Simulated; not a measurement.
**BiRh (P6_3/mmc): relaxation of cell and ions, by script**

What cell does BiRh (P6_3/mmc) relax to? The task is a relaxation of cell and ions, for BiRh (P6_3/mmc).

Program: the Python package of the program. Level of theory: DFT LDA, plane waves, PAW. These are calculated values, not measurements.

### 1 Starting point

It takes space group P6_3/mmc (No. 194, hexagonal). Conventional cell: a = 4.094 Å, b = 4.094 Å, c = 5.663 Å, α = 90.00°, β = 90.00°, γ = 120.00°. Bi (site symmetry -6m2) is surrounded by 6 Rh at 2.76 Å. Rh (site symmetry -3m) is surrounded by 6 Bi at 2.76 Å and 2 Rh at 2.83 Å.

The script holds or builds the structure itself.

### 2 The script

birh.py reads:

```python
"""Variable-cell relaxation of BiRh."""

import dft as az
import matplotlib.pyplot as plt
import numpy as np

def edges_and_angles(cell):
    cell = np.asarray(cell)
    a, b, c = np.linalg.norm(cell, axis=1)
    cosines = cell[1] @ cell[2] / (b * c), cell[0] @ cell[2] / (a * c), cell[0] @ cell[1] / (a * b)
    return (a, b, c, *np.degrees(np.arccos(cosines)))

structure = (
    az.Lattice.of([4.094, 0.0, 0.0], [-2.047, 3.545508, 0.0], [0.0, 0.0, 5.663])
    .atom("Bi", [1 / 3, 2 / 3, 0.25])
    .atom("Bi", [2 / 3, 1 / 3, 0.75])
    .atom("Rh", [0.0, 0.0, 0.0])
    .atom("Rh", [0.0, 0.0, 0.5])
)

# shape and ions at fixed volume
job = (
    structure.calculation()
    .functional("lda")
    .basis(18 * az.Ha)
    .kpoints(spacing=0.22)
    .occupations("Fermi-Dirac", width=0.05)
    .relax(fix_cell=["volume"])
)
steps = []


def follow(event):
    if event["event"] != "relax_step":
        return
    row = event["data"]
    steps.append(row)
    print(f"step {row['step']:3d}  E = {row['lagrangian_ev']:.5f} eV  largest force component = {row['allowed_force_max_ev_ang']:.4f} eV/A  P = {row['pressure_gpa']:.3f} GPa")


res = job.session().plan(threads=1).execute(on_event=follow)
report = res.report

first, last = steps[0], steps[-1]
symbols = [site.symbol for site in res.lattice.sites]
print(f"energy gained {first['lagrangian_ev'] - last['lagrangian_ev']:.4f} eV in {len(steps) - 1} steps")
for label, vectors in (("before", first["cell_ang"]), ("after", res.lattice.cell_ang)):
    print(label, "a b c (A) {:.4f} {:.4f} {:.4f}  angles {:.2f} {:.2f} {:.2f}".format(*edges_and_angles(vectors)), f" V = {abs(np.linalg.det(vectors)):.3f} A^3")
print("final stress xx yy zz (GPa, compression positive):", np.round(np.diag(report["stress_gpa"]), 3) + 0.0)

fig, (top, bottom) = plt.subplots(2, 1, sharex=True, figsize=(4.5, 4))
top.plot([s["lagrangian_ev"] - last["lagrangian_ev"] for s in steps], "o-")
top.set_ylabel("E - E(final) (eV)")
bottom.semilogy([max(s["allowed_force_max_ev_ang"], 1e-6) for s in steps], "s-")
bottom.set(xlabel="step", ylabel="largest force (eV/A)")
fig.tight_layout()
fig.savefig("relax.png", dpi=100)

print("relaxed fractional positions")
for site in res.lattice.sites:
    print(f"  {site.symbol:2s}", " ".join(f"{v % 1:8.5f}" for v in np.round(site.position_frac, 5)))

change = np.array(last["positions_ang"]) @ np.linalg.inv(last["cell_ang"]) - np.array(first["positions_ang"]) @ np.linalg.inv(first["cell_ang"])
moved = np.linalg.norm(change @ np.array(last["cell_ang"]), axis=1)
print("displacement within the cell, strain taken out (A):", " ".join(f"{s}:{d:.3f}" for s, d in zip(symbols, moved)))

energy = report["free_energy_ev"]
print("F of the BiRh cell: {:.6f} eV = {:.6f} Ry = {:.6f} Ha".format(energy, energy / 13.605693, energy / 27.211386))
print("Fermi level {:.4f} eV, {} k-points, {} symmetry operations".format(report["fermi_energy_ev"], report["n_kpoints"], report["n_symmetry_ops"]))
```

### 3 The run

On the command line:

```console
$ python birh.py
```

Standard output:

```text
step   1  E = -36729.69925 eV  largest force component = 0.0000 eV/A  P = -2.694 GPa
step   2  E = -36729.70035 eV  largest force component = 0.0000 eV/A  P = -2.599 GPa
step   3  E = -36729.70146 eV  largest force component = 0.0000 eV/A  P = -2.647 GPa
step   4  E = -36729.70145 eV  largest force component = 0.0000 eV/A  P = -2.647 GPa
energy gained 0.0022 eV in 3 steps
before a b c (A) 4.0940 4.0940 5.6630  angles 90.00 90.00 120.00  V = 82.200 A^3
after a b c (A) 4.1080 4.1080 5.6246  angles 90.00 90.00 120.00  V = 82.200 A^3
final stress xx yy zz (GPa, compression positive): [-2.638 -2.638 -2.665]
relaxed fractional positions
  Bi  0.33333  0.66667  0.25000
  Bi  0.66667  0.33333  0.75000
  Rh  0.00000  0.00000  0.00000
  Rh  0.00000  0.00000  0.50000
displacement within the cell, strain taken out (A): Bi:0.000 Bi:0.000 Rh:0.000 Rh:0.000
F of the BiRh cell: -36729.701454 eV = -2699.583289 Ry = -1349.791644 Ha
Fermi level 16.0487 eV, 48 k-points, 24 symmetry operations
```

Wall time 32 s (1 thread of Arm Neoverse V2, shared host); peak memory 0.54 GiB.

### 4 The run's own record

The report of the run holds:

| item | value |
| --- | --- |
| SCF cycles in all | 26 |
| k-points solved | 48 |
| plane waves | 2055 |
| bands | 39 |
| valence electrons | 64 |
| free energy (eV) | -36729.70145 |
| Fermi level (eV) | 16.049 |
| lowest empty less highest filled level on the mesh, by band count (eV) | -2.606 |
| pressure (GPa; positive when compressed) | -2.65 |

### 5 How the relaxation went

Relaxation path:

| step | energy from step 1 (eV/cell) | largest force component (eV/Å) | pressure (GPa) | volume (Å³) |
| --- | --- | --- | --- | --- |
| 1 | 0.0000 | 0.0000 | -2.69 | 82.20 |
| 2 | -0.0011 | 0.0000 | -2.60 | 82.20 |
| 3 | -0.0022 | 0.0000 | -2.65 | 82.20 |
| 4 | -0.0022 | 0.0000 | -2.65 | 82.20 |

Step 1 is the start. Step 4 repeats the geometry before it on a plane-wave basis chosen anew for that cell, so its energy need not be comparable with the rows above.

|  | before | after | change |
| --- | --- | --- | --- |
| a (Å) | 4.094 | 4.108 | +0.3 % |
| b (Å) | 4.094 | 4.108 | +0.3 % |
| c (Å) | 5.663 | 5.625 | -0.7 % |
| volume (Å³/atom) | 20.55 | 20.55 | 0.0 % |
| shortest distance (Å) | 2.755 | 2.757 | +0.1 % |
| space group (0.01 Å) | P6_3/mmc | P6_3/mmc | same |

Forces and stress were held to the start's 24 operations: a distortion of lower symmetry was not tested.

### 6 Summary of results

| quantity | value |
| --- | --- |
| free energy | -36729.7015 eV (-9182.4254 eV/atom) |
| moves of the relaxation | 2 |
| energy gained (ahead of the last change of basis) | 0.6 meV/atom |
| last largest force component | 0.0000 eV/Å |
| relaxed conventional cell | a = 4.108 Å, b = 4.108 Å, c = 5.625 Å, α = 90.00°, β = 90.00°, γ = 120.00° |
| space group at the end | P6_3/mmc |

Caveats:
- The run is spin-unpolarised.
- Forces vanish by symmetry, so the ions can't move, and the end may be a saddle.
- Part of the cell is held or a pressure is applied, so the end point needn't be the zero-pressure lattice.
- The zero of the levels is a convention of the potentials, so an absolute Fermi energy is no work function.
- Energies along a relaxation are free energies. 
- Spin-orbit coupling, which matters for elements this heavy, is left out.
